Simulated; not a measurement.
# Nb3Sb: which structure is lowest, part 3 of 4

2 trial structures of Nb3Sb are relaxed, then compared.

DFT PBE, scalar-relativistic, plane waves, PAW. The steps go on from the part before.

### 4 Variant: xc rpbe, ecutwfc left out

Contents of input.yaml:

```yaml
crystal:
  lattice:
    - [5.2952140764, 0.0, 0.0]
    - [0.0, 5.2952140764, 0.0]
    - [0.0, 0.0, 5.2952140764]
  atoms:
    - { symbol: Nb, position: [0.25, 0.0, 0.5] }
    - { symbol: Nb, position: [0.5, 0.75, 0.0] }
    - { symbol: Nb, position: [0.75, 0.0, 0.5] }
    - { symbol: Nb, position: [0.5, 0.25, 0.0] }
    - { symbol: Nb, position: [0.0, 0.5, 0.75] }
    - { symbol: Nb, position: [0.0, 0.5, 0.25] }
    - { symbol: Sb, position: [0.0, 0.0, 0.0] }
    - { symbol: Sb, position: [0.5, 0.5, 0.5] }
kpoints:
  mp_grid: { grid: [8, 8, 8] }
hamiltonian:
  xc: rpbe
scf:
  occupations: { method: gaussian, width: 0.1 }
output:
  forces: true
  eigenvalues: true
  stress: true
```

The run is started by

```sh
dft run input.yaml --threads 1 --pin off --max-ram 2560MiB --backend cpu --events-out ev --progress --plain --runs-dir out
```

Standard output, shortened:

```text
Warning: RAYON_NUM_THREADS=1 ignored (pool sized by the plan → 1); use --threads N
[...]
Pseudopotentials: kind: paw
Pseudopotential: Nb, paw, valence charge 13, recommended cutoff 420 eV (normal), Nb.paw
Pseudopotential: Sb, paw, valence charge 15, recommended cutoff 420 eV (normal), Sb.paw
Functional definition: RPBE
[...]
Crystal: 8 atoms, lattice volume = 148.474 Å³
[...]
  atom   5  Nb    -0.00000000     0.00000000     0.00000000
  atom   6  Nb    -0.00000000    -0.00000000     0.00000000
  atom   7  Sb     0.00000000    -0.00000000     0.00000000
  atom   8  Sb     0.00000000    -0.00000000     0.00000000
[...]
--- Stress (GPa, compression-positive) ---
        2.745581       0.000000       0.000000
        0.000000       2.745581       0.000000
        0.000000       0.000000       2.745581
  P = ⅓ Tr σ = 2.7456 GPa (27.456 kbar)
--- Band table (eV; the first three rows and the last of 35) ---
[...]
```

Wall time 21 s (1 thread of Arm Neoverse V1, shared host); peak memory 0.53 GiB.

| run | ending | energy change | pressure (GPa) | gap (eV) | force (eV/Å) | cycles | time |
| --- | --- | --- | --- | --- | --- | --- | --- |
| step 3 | converged | - | 0.0 | 0.00 | 0.00 | - | 2.2 min |
| variant | converged | not comparable | 2.7 | 0.00 | 0.00 | 6 | 21 s |

A change of functional puts the total energy on another scale; the pressure goes from 0.0 to 2.7 GPa. At this fixed cell a higher pressure means that this functional prefers a larger volume than the reference.

### 5 Candidate B: Cu3Au (L1_2) type (Pm-3m, No. 221)

Symmetry: Pm-3m, No. 221, cubic system. The conventional cell has a = 4.160 Å, b = 4.160 Å, c = 4.160 Å, α = 90.00°, β = 90.00°, γ = 90.00°. Nb (site symmetry 4/mmm) has 8 Nb at 2.94 Å and 4 Sb at 2.94 Å as nearest neighbours. Sb (site symmetry m-3m) has 12 Nb at 2.94 Å as nearest neighbours.

```
CELL_PARAMETERS angstrom
4.16035 0.00000 0.00000
0.00000 4.16035 0.00000
0.00000 0.00000 4.16035
ATOMIC_POSITIONS crystal
Nb 0.00000 0.50000 0.50000
Nb 0.50000 0.00000 0.50000
Nb 0.50000 0.50000 0.00000
Sb 0.00000 0.00000 0.00000
```

### 6 Quick check of gap, pressure and forces (candidate B)

Contents of input.yaml:

```yaml
crystal:
  lattice:
    - [4.160352006, 0.0, 0.0]
    - [0.0, 4.160352006, 0.0]
    - [0.0, 0.0, 4.160352006]
  atoms:
    - { symbol: Nb, position: [0.0, 0.5, 0.5] }
    - { symbol: Nb, position: [0.5, 0.0, 0.5] }
    - { symbol: Nb, position: [0.5, 0.5, 0.0] }
    - { symbol: Sb, position: [0.0, 0.0, 0.0] }
basis:
  ecutwfc: 420
kpoints:
  mp_grid: { grid: [4, 4, 4] }
hamiltonian:
  xc: pbe
scf:
  occupations: { method: gaussian, width: 0.1 }
  lower_state_search: "off"
output:
  forces: true
  stress: true
  eigenvalues: true
```

The run is started by

```sh
dft run input.yaml --threads 1 --pin off --max-ram 2560MiB --backend cpu --events-out ev --progress --plain --runs-dir out
```

Standard output, shortened:

```text
Warning: RAYON_NUM_THREADS=1 ignored (pool sized by the plan → 1); use --threads N
[...]
Pseudopotentials: kind: paw
Pseudopotential: Nb, paw, valence charge 13, recommended cutoff 420 eV (normal), Nb.paw
Pseudopotential: Sb, paw, valence charge 15, recommended cutoff 420 eV (normal), Sb.paw
Functional definition: PBE
[...]
Crystal: 4 atoms, lattice volume = 72.010 Å³
[...]
--- Forces (eV/Å), atoms counted from 1 ---
  atom   1  Nb     0.00000000    -0.00000000     0.00000000
  atom   2  Nb     0.00000000    -0.00000000     0.00000000
  atom   3  Nb    -0.00000000     0.00000000     0.00000000
  atom   4  Sb    -0.00000000    -0.00000000     0.00000000
[...]
--- Stress (GPa, compression-positive) ---
        7.350116      -0.000000      -0.000000
        0.000000       7.350116       0.000000
       -0.000000       0.000000       7.350116
  P = ⅓ Tr σ = 7.3501 GPa (73.501 kbar)
--- Band table (eV; the first three rows and the last of 10) ---
[...]
```

Run time: 1.7 s. Hardware: 1 thread of Arm Neoverse V1, shared host; peak memory 0.32 GiB.

The probe gives pressure 7.4 GPa, largest force 0.00 eV/Å, gap on this mesh none (metal). Stress or forces are large, so a loose relaxation on a coarse mesh comes first.

### 7 A loose first relaxation (candidate B)

Changes to input.yaml since step 6:

```diff
@@ -23 +23,6 @@
   eigenvalues: true
+relax:
+  adjacent_minimum: "off"
+  f_tol: 0.04
+  max_steps: 70
+  cell: { stress_tol: 0.4 }
```

The run is started by

```sh
dft run input.yaml --threads 1 --pin off --max-ram 2560MiB --backend cpu --events-out ev --progress --plain --runs-dir out
```

Standard output:

```text
Warning: RAYON_NUM_THREADS=1 ignored (pool sized by the plan → 1); use --threads N
Engine: dft, aarch64-unknown-linux-gnu
Pseudopotentials: kind: paw
Pseudopotential: Nb, paw, valence charge 13, recommended cutoff 420 eV (normal), Nb.paw
Pseudopotential: Sb, paw, valence charge 15, recommended cutoff 420 eV (normal), Sb.paw
Functional definition: PBE
  parameter kappa = 0.804
  parameter beta = 0.06672455060314922
  exchange = pbe_x(kappa = kappa, mu = beta*pi^2/3)
  correlation = pbe_c(beta = beta)
Crystal: 4 atoms, lattice volume = 72.010 Å³
Basis set: ecut = 420 eV, 1365 PW (Γ), exchange–correlation on 60×60×60 points (8 copies of the dense FFT grid, shifted against one another)
Bands: 33, of which v1, the nominal top of the filled ones, is band 27 counted from 1 (26 counted from 0)
Symmetry: 48 space group operations
Space group: Pm-3m (ITA 221), of the structure as read, at distance tolerance 4.2e-5 Å
k-points: 10 of 64
Non-local potential: Nb, projectors of the file, l = 0: 3, l = 1: 2, l = 2: 2, l = 3: 1
Non-local potential: Sb, projectors of the file, l = 0: 2, l = 1: 2, l = 2: 2, l = 3: 2
PAW form: soft (Blöchl's): semilocal exchange-correlation on the pseudo side does not see the compensation charge
PAW one-centre angular grid: Nb, 590 points (default); XC on 64 Gauss nodes
PAW one-centre angular grid: Sb, 590 points (default); XC on 64 Gauss nodes
Initial density: superposition of atomic densities (neutral atoms: chi_scale 0, normalization atom), corrected by the library's trained network
Initial wavefunctions: pseudopotential atomic-orbital guess
Functional: x = pbe(κ = 0.804, μ = 0.2195149727645171), c = pbe(β = 0.06672455060314922)
SCF iter   1: F=—  HF=-20141.780067 eV  |F-HF|=—  |Δ(HF+E_count)|=         —  Δρ=4.64e-3  dr2=6.32e-3  ethr=1.77e-3  ⟨swp⟩=5.6  Hψ=1388  notcnv=0
preconditioner: auto → Resta (q_TF=auto, 2.601 Å⁻¹)  ε∞=16.0  [insulator: Δε(μ)=0.159 eV  Ē_g=5.058 eV  σ=0.100 eV  W_gap=0.64  n_scr=18 (ndim 8)  ℏωp=19.6 eV  f_vac=0.000  D(μ)=2.24/eV (n_scr^D=18)  ε∞_Penn≈16.0]
SCF iter   2: F=—  HF=-20141.779683 eV  |F-HF|=—  |Δ(HF+E_count)|=   3.84e-4  Δρ=2.70e-3  dr2=2.26e-3  ethr=1.17e-5  ⟨swp⟩=1.1  Hψ=413  notcnv=0
SCF iter   3: F=—  HF=-20141.779821 eV  |F-HF|=—  |Δ(HF+E_count)|=   1.38e-4  Δρ=2.29e-4  dr2=2.41e-5  ethr=4.19e-6  ⟨swp⟩=1.4  Hψ=320  notcnv=0
SCF iter   4: F=—  HF=-20141.779807 eV  |F-HF|=—  |Δ(HF+E_count)|=   1.41e-5  Δρ=5.23e-5  dr2=1.15e-6  ethr=4.47e-8  ⟨swp⟩=2.2  Hψ=464  notcnv=0
iter 5 did not close the SCF: its close was put off for the readings that it lacked (scf_convergence_deferred on its scf_iter line)
SCF iter   5: F=-20141.779807 eV  HF=-20141.779807 eV  |F-HF|=5.82e-8  |Δ(HF+E_count)|=   1.22e-8  Δρ=1.25e-5  dr2=7.90e-8  ethr=2.13e-9  ⟨swp⟩=2.0  Hψ=462  notcnv=0
SCF iter   6: F=-20141.779807 eV  HF=-20141.779807 eV  |F-HF|=5.75e-10  |Δ(HF+E_count)|=   2.72e-8  Δρ=2.98e-6  dr2=4.01e-9  ethr=1.46e-10  ⟨swp⟩=5.5  Hψ=1291  notcnv=0
SCF 1 converged in 6 iterations: F = -20141.779807 eV  dr2 = 4.01e-9
relax step   1: F+E_penalty+E_count = -20141.77980705 eV  Δ(F+E_penalty+E_count) = +0.000e0 eV  max|allowed force component| = 3.129e-29 eV/Å  Δτ_max = 0.0000 Å  P = +7.350 GPa  Ω = 72.010 Å³  (6 SCF iters, dr2 threshold 1.00e-7 eV, accepted)
Crystal: 4 atoms, lattice volume = 82.873 Å³
Basis set: ecut = 420 eV, 1647 PW (Γ), exchange–correlation on 60×60×60 points (8 copies of the dense FFT grid, shifted against one another)
Initial density: handed on by an earlier stage of this run
Initial wavefunctions: those handed on with the density
iter 1 solved again at ethr=9.81e-5 eV; its pass at ethr=3.10e-3 eV (dr2=5.30e-2 eV) is discarded
SCF iter   1: F=—  HF=-20141.495542 eV  |F-HF|=—  |Δ(HF+E_count)|=         —  Δρ=6.78e-3  dr2=5.42e-2  ethr=9.81e-5  ⟨swp⟩=1.0  Hψ=1786  notcnv=0
preconditioner: auto → Kerker (q_TF=auto, 2.540 Å⁻¹)  [metal: Δε(μ)=0.089 eV  Ē_g=4.508 eV  σ=0.100 eV  W_gap=0.40  n_scr=26 (ndim 8)  ℏωp=18.2 eV  f_vac=0.000  D(μ)=2.20/eV (n_scr^D=18)]
SCF iter   2: F=—  HF=-20141.491151 eV  |F-HF|=—  |Δ(HF+E_count)|=   4.39e-3  Δρ=4.11e-3  dr2=2.07e-2  ethr=9.81e-5  ⟨swp⟩=1.7  Hψ=341  notcnv=0
SCF iter   3: F=—  HF=-20141.488166 eV  |F-HF|=—  |Δ(HF+E_count)|=   2.99e-3  Δρ=5.80e-4  dr2=4.36e-4  ethr=3.83e-5  ⟨swp⟩=2.0  Hψ=419  notcnv=0
SCF iter   4: F=—  HF=-20141.488061 eV  |F-HF|=—  |Δ(HF+E_count)|=   1.05e-4  Δρ=8.79e-5  dr2=1.11e-5  ethr=8.07e-7  ⟨swp⟩=2.0  Hψ=422  notcnv=0
SCF iter   5: F=—  HF=-20141.488102 eV  |F-HF|=—  |Δ(HF+E_count)|=   4.13e-5  Δρ=3.22e-5  dr2=1.09e-6  ethr=2.05e-8  ⟨swp⟩=2.2  Hψ=485  notcnv=0
SCF iter   6: F=-20141.488102 eV  HF=-20141.488102 eV  |F-HF|=3.69e-8  |Δ(HF+E_count)|=   1.55e-7  Δρ=9.03e-6  dr2=8.61e-8  ethr=7.41e-10  ⟨swp⟩=5.4  Hψ=1246  notcnv=0
SCF 2 converged in 6 iterations: F = -20141.488102 eV  dr2 = 8.61e-8
relax step   2: F+E_penalty+E_count = -20141.48810179 eV  Δ(F+E_penalty+E_count) = +2.917e-1 eV  max|allowed force component| = 3.865e-29 eV/Å  Δτ_max = 0.0000 Å  P = -13.288 GPa  Ω = 82.873 Å³  energy of the carried Pulay correction = -2.774e-3 eV  (6 SCF iters, dr2 threshold 4.00e-7 eV, rejected (line search))
Crystal: 4 atoms, lattice volume = 75.536 Å³
Basis set: ecut = 420 eV, 1419 PW (Γ), exchange–correlation on 60×60×60 points (8 copies of the dense FFT grid, shifted against one another)
iter 1 solved again at ethr=3.37e-5 eV; its pass at ethr=3.10e-3 eV (dr2=1.82e-2 eV) is discarded
SCF iter   1: F=—  HF=-20141.846341 eV  |F-HF|=—  |Δ(HF+E_count)|=         —  Δρ=4.35e-3  dr2=1.92e-2  ethr=3.37e-5  ⟨swp⟩=1.3  Hψ=1683  notcnv=0
preconditioner: auto → Resta (q_TF=auto, 2.580 Å⁻¹)  ε∞=16.6  [insulator: Δε(μ)=0.150 eV  Ē_g=4.832 eV  σ=0.100 eV  W_gap=0.53  n_scr=26 (ndim 8)  ℏωp=19.1 eV  f_vac=0.000  D(μ)=2.21/eV (n_scr^D=18)  ε∞_Penn≈16.6]
SCF iter   2: F=—  HF=-20141.844452 eV  |F-HF|=—  |Δ(HF+E_count)|=   1.89e-3  Δρ=2.59e-3  dr2=6.46e-3  ethr=3.37e-5  ⟨swp⟩=1.9  Hψ=348  notcnv=0
SCF iter   3: F=—  HF=-20141.843587 eV  |F-HF|=—  |Δ(HF+E_count)|=   8.65e-4  Δρ=3.28e-4  dr2=7.22e-5  ethr=1.20e-5  ⟨swp⟩=2.0  Hψ=422  notcnv=0
SCF iter   4: F=—  HF=-20141.843571 eV  |F-HF|=—  |Δ(HF+E_count)|=   1.65e-5  Δρ=6.84e-5  dr2=2.43e-6  ethr=1.34e-7  ⟨swp⟩=2.9  Hψ=565  notcnv=0
SCF iter   5: F=—  HF=-20141.843566 eV  |F-HF|=—  |Δ(HF+E_count)|=   4.81e-6  Δρ=1.30e-5  dr2=9.26e-8  ethr=4.50e-9  ⟨swp⟩=2.3  Hψ=488  notcnv=0
SCF iter   6: F=—  HF=-20141.843566 eV  |F-HF|=—  |Δ(HF+E_count)|=   2.01e-9  Δρ=2.82e-6  dr2=7.86e-9  ethr=1.71e-10  ⟨swp⟩=2.3  Hψ=522  notcnv=0
SCF iter   7: F=-20141.843566 eV  HF=-20141.843566 eV  |F-HF|=2.36e-10  |Δ(HF+E_count)|=   1.48e-9  Δρ=5.13e-7  dr2=3.23e-10  ethr=4.74e-12  ⟨swp⟩=4.5  Hψ=1020  notcnv=0
the search or the solves at the SCF's close seem to have found levels that the self-consistency loop had missed (the run counts 1). By its estimate they hold under 1e-12 electrons; where the run keeps them, the occupations were computed again with them
SCF 3 converged in 7 iterations: F = -20141.843566 eV  dr2 = 3.23e-10
relax step   3: F+E_penalty+E_count = -20141.84356572 eV  Δ(F+E_penalty+E_count) = -6.376e-2 eV  max|allowed force component| = 7.313e-30 eV/Å  Δτ_max = 0.0000 Å  P = -1.121 GPa  Ω = 75.536 Å³  energy of the carried Pulay correction = -9.449e-4 eV  (7 SCF iters, accepted)
Crystal: 4 atoms, lattice volume = 75.031 Å³
iter 1 solved again at ethr=9.85e-8 eV; its pass at ethr=3.10e-3 eV (dr2=5.32e-5 eV) is discarded
SCF iter   1: F=—  HF=-20141.845552 eV  |F-HF|=—  |Δ(HF+E_count)|=         —  Δρ=3.22e-4  dr2=1.00e-4  ethr=9.85e-8  ⟨swp⟩=3.0  Hψ=1698  notcnv=0
eigensolver tolerance schedule calibrated: the retry pair's looser diagonalisation under-reported the residual by θ = 0.47 (0.10/decade); ethr = c·dr2/N_el runs at the constant in force after the calibration composes with the one it found (an armed cap, an earlier calibration), c = 9.2e-2
preconditioner: auto → Resta (q_TF=auto, 2.583 Å⁻¹)  ε∞=16.4  [insulator: Δε(μ)=0.163 eV  Ē_g=4.880 eV  σ=0.100 eV  W_gap=0.64  n_scr=26 (ndim 8)  ℏωp=19.2 eV  f_vac=0.000  D(μ)=2.33/eV (n_scr^D=18)  ε∞_Penn≈16.4]
SCF iter   2: F=—  HF=-20141.845530 eV  |F-HF|=—  |Δ(HF+E_count)|=   2.17e-5  Δρ=1.87e-4  dr2=3.15e-5  ethr=9.85e-8  ⟨swp⟩=2.0  Hψ=388  notcnv=0
SCF iter   3: F=—  HF=-20141.845526 eV  |F-HF|=—  |Δ(HF+E_count)|=   3.89e-6  Δρ=2.65e-5  dr2=5.10e-7  ethr=5.35e-8  ⟨swp⟩=2.0  Hψ=420  notcnv=0
iter 4 did not close the SCF: its close was put off for the readings that it lacked (scf_convergence_deferred on its scf_iter line)
SCF iter   4: F=-20141.845526 eV  HF=-20141.845526 eV  |F-HF|=7.41e-9  |Δ(HF+E_count)|=   5.42e-8  Δρ=4.82e-6  dr2=1.32e-8  ethr=8.68e-10  ⟨swp⟩=2.2  Hψ=515  notcnv=0
iter 5 did not close the SCF: its close was put off for the readings that it lacked (scf_convergence_deferred on its scf_iter line)
SCF iter   5: F=-20141.845526 eV  HF=-20141.845526 eV  |F-HF|=1.09e-11  |Δ(HF+E_count)|=   4.13e-9  Δρ=9.81e-7  dr2=5.71e-10  ethr=2.24e-11  ⟨swp⟩=2.0  Hψ=481  notcnv=0
SCF iter   6: F=-20141.845526 eV  HF=-20141.845526 eV  |F-HF|=7.28e-12  |Δ(HF+E_count)|=  5.82e-11  Δρ=1.85e-7  dr2=2.85e-11  ethr=1.00e-12  ⟨swp⟩=1.0  Hψ=913  notcnv=0
SCF 4 converged in 6 iterations: F = -20141.845526 eV  dr2 = 2.85e-11
relax step   4: F+E_penalty+E_count = -20141.84552601 eV  Δ(F+E_penalty+E_count) = -1.960e-3 eV  max|allowed force component| = 7.856e-30 eV/Å  Δτ_max = 0.0000 Å  P = -0.034 GPa  Ω = 75.031 Å³  energy of the carried Pulay correction = -8.125e-4 eV  (6 SCF iters, dr2 threshold 4.00e-7 eV, accepted)
Initial wavefunctions: pseudopotential atomic-orbital guess (no wavefunctions were taken with the density)
iter 1 solved again at ethr=3.85e-9 eV; its pass at ethr=3.10e-3 eV (dr2=2.08e-6 eV) is discarded
SCF iter   1: F=—  HF=-20141.846318 eV  |F-HF|=—  |Δ(HF+E_count)|=         —  Δρ=8.04e-5  dr2=4.33e-7  ethr=3.85e-9  ⟨swp⟩=3.8  Hψ=2443  notcnv=0
preconditioner: auto → Resta (q_TF=auto, 2.583 Å⁻¹)  ε∞=16.4  [insulator: Δε(μ)=0.164 eV  Ē_g=4.882 eV  σ=0.100 eV  W_gap=0.64  n_scr=26 (ndim 8)  ℏωp=19.2 eV  f_vac=0.000  D(μ)=2.33/eV (n_scr^D=18)  ε∞_Penn≈16.4]
SCF iter   2: F=—  HF=-20141.846309 eV  |F-HF|=—  |Δ(HF+E_count)|=   8.91e-6  Δρ=4.15e-5  dr2=1.11e-7  ethr=8.01e-10  ⟨swp⟩=2.0  Hψ=578  notcnv=0
iter 3 did not close the SCF: its close was put off for the readings that it lacked (scf_convergence_deferred on its scf_iter line)
SCF iter   3: F=-20141.846310 eV  HF=-20141.846310 eV  |F-HF|=7.31e-10  |Δ(HF+E_count)|=   1.28e-6  Δρ=1.86e-6  dr2=6.49e-10  ethr=2.05e-10  ⟨swp⟩=2.1  Hψ=578  notcnv=0
iter 4 did not close the SCF: its close was put off for the readings that it lacked (scf_convergence_deferred on its scf_iter line)
SCF iter   4: F=-20141.846310 eV  HF=-20141.846310 eV  |F-HF|=7.28e-12  |Δ(HF+E_count)|=  9.42e-10  Δρ=3.15e-7  dr2=4.13e-11  ethr=1.20e-12  ⟨swp⟩=2.1  Hψ=437  notcnv=0
iter 5 did not close the SCF: its close was put off for the readings that it lacked (scf_convergence_deferred on its scf_iter line)
SCF iter   5: F=-20141.846310 eV  HF=-20141.846310 eV  |F-HF|=0.00e0  |Δ(HF+E_count)|=  7.28e-12  Δρ=7.23e-8  dr2=4.03e-12  ethr=1.00e-12  ⟨swp⟩=1.0  Hψ=330  notcnv=0
iter 6 did not close the SCF: its close was put off for the readings that it lacked (scf_convergence_deferred on its scf_iter line)
SCF iter   6: F=-20141.846310 eV  HF=-20141.846310 eV  |F-HF|=0.00e0  |Δ(HF+E_count)|=  7.28e-12  Δρ=9.50e-9  dr2=5.09e-14  ethr=1.00e-12  ⟨swp⟩=1.0  Hψ=330  notcnv=0
SCF iter   7: F=-20141.846310 eV  HF=-20141.846310 eV  |F-HF|=7.28e-12  |Δ(HF+E_count)|=    0.00e0  Δρ=1.80e-9  dr2=2.28e-15  ethr=1.00e-12  ⟨swp⟩=1.0  Hψ=700  notcnv=0
SCF 5 converged in 7 iterations: F = -20141.846310 eV  dr2 = 2.28e-15
relax step   5: F+E_penalty+E_count = -20141.84631010 eV  Δ(F+E_penalty+E_count) = -7.841e-4 eV  max|allowed force component| = 6.968e-30 eV/Å  Δτ_max = 0.0000 Å  P = -0.038 GPa  Ω = 75.031 Å³  stress off target by 3.84e-2 GPa  SCF on the basis re-selected at this cell (its energy is not comparable with the rows above)  (7 SCF iters)
basis re-selected at this cell: Δ(F+E_penalty+E_count) = -7.841e-4 eV, ΔP = -0.005 GPa vs the last step (what re-selecting the basis moved, of the pressure what is left beyond the Pulay correction that the steps carried, after the strain that the cell walked since its last selection, with what the two solves' SCF thresholds leave and, on support functions, any second-order correction that the steps lacked; it is no measure of the basis error at this ecutwfc). This SCF's stress stands 3.84e-2 GPa from its target on what of the cell is left free (relax.cell.stress_tol is 4.00e-1 GPa) and its largest allowed force component is 6.97e-30 eV/Å (relax.f_tol is 4.00e-2 eV/Å): within both
SCF converged after 7 iterations
Free energy (F): -20141.846310 eV
Harris-Foulkes:  -20141.846310 eV  (|F-HF|=7.28e-12)
Internal energy: -20141.834680 eV  (E = F + TS)
E sigma→0 (E₀):  -20141.840495 eV
Entropy (-TS):   -0.011630 eV (-2.908 meV/atom)
Fermi energy:    17.625777 eV
--- Per-component energies (eV) ---
  E_band       = -286.468217
  E_kinetic    = 1393.595843
  E_local      = -3311.400485  (includes V_loc(G=0)·N_el)
  E_nonlocal   = 725.661341
  E_hartree    = 1233.127474
  E_xc         = -666.124225
  E_vxc        = -736.842486  (∫ρ·V_xc dr)
  E_paw        = -13799.630655  (= ΣΔE_a)
  E_vpaw       = -823.737401  (= ΣTr[D̂ρ^β])
  E_aug_tail   = 0.000022  (compensation charges beyond the density's cutoff)
  E_ewald      = -5717.063995
  E_smearing   = -0.011630  (= −TS)
  E_closure    = 0.000000  (closes the sum)
  Σ components = -20141.846310   (vs F -20141.846310, Δ=0.00e0)
--- Forces (eV/Å), atoms counted from 1 ---
  atom   1  Nb     0.00000000    -0.00000000     0.00000000
  atom   2  Nb    -0.00000000    -0.00000000    -0.00000000
  atom   3  Nb    -0.00000000    -0.00000000    -0.00000000
  atom   4  Sb    -0.00000000     0.00000000     0.00000000
  max |Σ_I F_I| component: 2.26e-29 eV/Å
--- Stress (GPa, compression-positive) ---
       -0.038402      -0.000000      -0.000000
       -0.000000      -0.038402      -0.000000
       -0.000000      -0.000000      -0.038402
  P = ⅓ Tr σ = -0.0384 GPa (-0.384 kbar)
--- Band table (eV; the first three rows and the last of 10) ---
  k-point 0: bands = ["-37.1625", "-36.9672", "-36.9672", "-13.5632", "-13.5632", "-13.5632", "-13.1385", "-13.1385", "-13.1385", "-12.7165", "-12.7165", "-12.7165", "-11.5543", "-11.5543", "-11.5543", "-11.5490", "-11.5490", "6.1471", "13.2130", "14.4132", "14.4132", "14.9710", "14.9710", "14.9710", "15.9543", "15.9543", "15.9543", "18.8021", "18.8021", "18.8021", "20.4461", "20.9342", "20.9342"]
  k-point 1: bands = ["-37.1376", "-36.9921", "-36.9669", "-13.5066", "-13.5066", "-13.4729", "-13.1701", "-13.1701", "-13.1603", "-12.8384", "-12.7615", "-12.7615", "-11.5542", "-11.5449", "-11.5355", "-11.5355", "-11.5344", "6.6104", "12.7060", "13.8919", "14.3536", "14.3536", "15.0756", "15.2190", "16.5246", "16.5357", "16.5357", "18.2296", "19.6663", "19.6663", "20.0181", "20.6457", "21.1587"]
  k-point 2: bands = ["-37.0973", "-37.0325", "-36.9666", "-13.4295", "-13.4295", "-13.3225", "-13.2188", "-13.2188", "-13.1817", "-13.0201", "-12.8096", "-12.8096", "-11.5540", "-11.5409", "-11.5202", "-11.5171", "-11.5171", "7.2419", "11.3451", "13.9388", "13.9388", "14.6901", "15.5676", "16.1301", "17.3878", "17.4350", "17.4350", "17.5936", "18.8039", "18.8785", "18.8785", "19.1918", "19.9666"]
  k-point 9: bands = ["-37.0309", "-37.0309", "-37.0309", "-13.6960", "-13.5876", "-13.5876", "-13.5876", "-12.8674", "-12.8674", "-12.8674", "-12.6580", "-12.6580", "-11.5548", "-11.5548", "-11.5548", "-11.5386", "-11.5386", "7.1920", "14.3007", "14.3007", "14.3007", "14.4494", "14.4494", "14.4494", "17.2928", "17.2928", "17.2928", "18.7419", "18.7419", "18.7419", "19.0909", "19.5159", "19.5159"]
--- Relaxed structure (4 steps of the walk, 3 accepted, 1 SCFs on fresh bases) ---
  F+E_penalty+E_count = -20141.84631010 eV   max|allowed force component| = 6.968e-30 eV/Å   (the final SCF, on the basis selected at the relaxed cell)
  cell:  # Å, volume = 75.0312 Å³
    - [4.217747705652279, -6.740754805355325e-34, 3.2098832406453924e-35]
    - [-6.098778157226247e-34, 4.217747705652279, 1.2839532962581574e-34]
    - [-2.246918268451775e-34, 1.2839532962581574e-34, 4.217747705652279]
  atoms:
    - { symbol: Nb, position: [2.4995695568782214e-47, 0.5, 0.5] }
    - { symbol: Nb, position: [0.5, 4.276423536147513e-49, 0.5] }
    - { symbol: Nb, position: [0.5, 0.5, -4.383334124551201e-49] }
    - { symbol: Sb, position: [-2.236709201826368e-47, 1.3157112951919811e-48, 1.3157112951919811e-48] }
```

Run time: 9.7 s. Hardware: 1 thread of Arm Neoverse V1, shared host; peak memory 0.33 GiB.

Step by step:

```csv
step,energy from step 1 (eV/cell),largest force component (eV/Å),pressure (GPa),volume (Å³)
1,0.0000,0.0000,7.35,72.01
2,0.2917,0.0000,-13.29,82.87
3,-0.0638,0.0000,-1.12,75.54
4,-0.0657,0.0000,-0.03,75.03
5,-0.0665,0.0000,-0.04,75.03
```

Step 1 is the start. Step 5 repeats the geometry before it on a plane-wave basis chosen anew for that cell, so its energy need not be comparable with the rows above. Step 2 was tried and not accepted.

|  | before | after | change |
| --- | --- | --- | --- |
| a (Å) | 4.160 | 4.218 | +1.4 % |
| b (Å) | 4.160 | 4.218 | +1.4 % |
| c (Å) | 4.160 | 4.218 | +1.4 % |
| volume (Å³/atom) | 18.00 | 18.76 | +4.2 % |
| shortest distance (Å) | 2.942 | 2.982 | +1.4 % |
| space group (0.01 Å) | Pm-3m | Pm-3m | same |

Forces and stress were held to the start's 48 operations: a distortion of lower symmetry was not tested.

(Continued in part 4 of 4.)
